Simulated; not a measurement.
# MoPd: the effect of functional

Crystal: MoPd.

```xyz
2
Lattice="2.8487 0.0000 0.0000 -1.4243 2.4670 0.0000 0.0000 0.0000 4.6559" Properties=species:S:1:pos:R:3 pbc="T T T"
Pd    0.0000    1.6447    0.0000
Mo    1.4243    0.8223    2.3280
```

The cell comes from a database or a generator and needn't be the stable form of this composition.

The cell isn't the ideal one: volume scaled by 1.06.

Alike in all runs:

- Program: an electronic-structure code
- Task: single point
- Potentials or basis: built-in PAW
- k mesh: 11 × 11 × 6
- Occupations: fermi-dirac, width 0.05 eV
- Spin: no spin polarisation

```tsv
functional	cutoff	pressure (GPa)
LDA	420 eV (not typed: the program's choice for these potentials)	-25.1
PBEsol	420 eV (not typed: the program's choice for these potentials)	-20.6
r2SCAN	500 eV (not typed: the program's choice for these potentials)	?
```

Task: What does the run with functional r2SCAN give?

Result: Pressure -17.0 GPa.

Caveats: the PAW data sets come from PBE, with cores solved anew for the run's functional, which leaves a small shift of forces and pressure.

Wall time of the runs with 2 atoms in the input: LDA single point, 2.3 s; PBEsol single point, 2.6 s; r2SCAN single point, 8.1 s. They ran on one thread of Intel Xeon at 2.3 GHz. Each time covers all that its run computed. The hosts were shared, so the times are rough. The program was a development build.
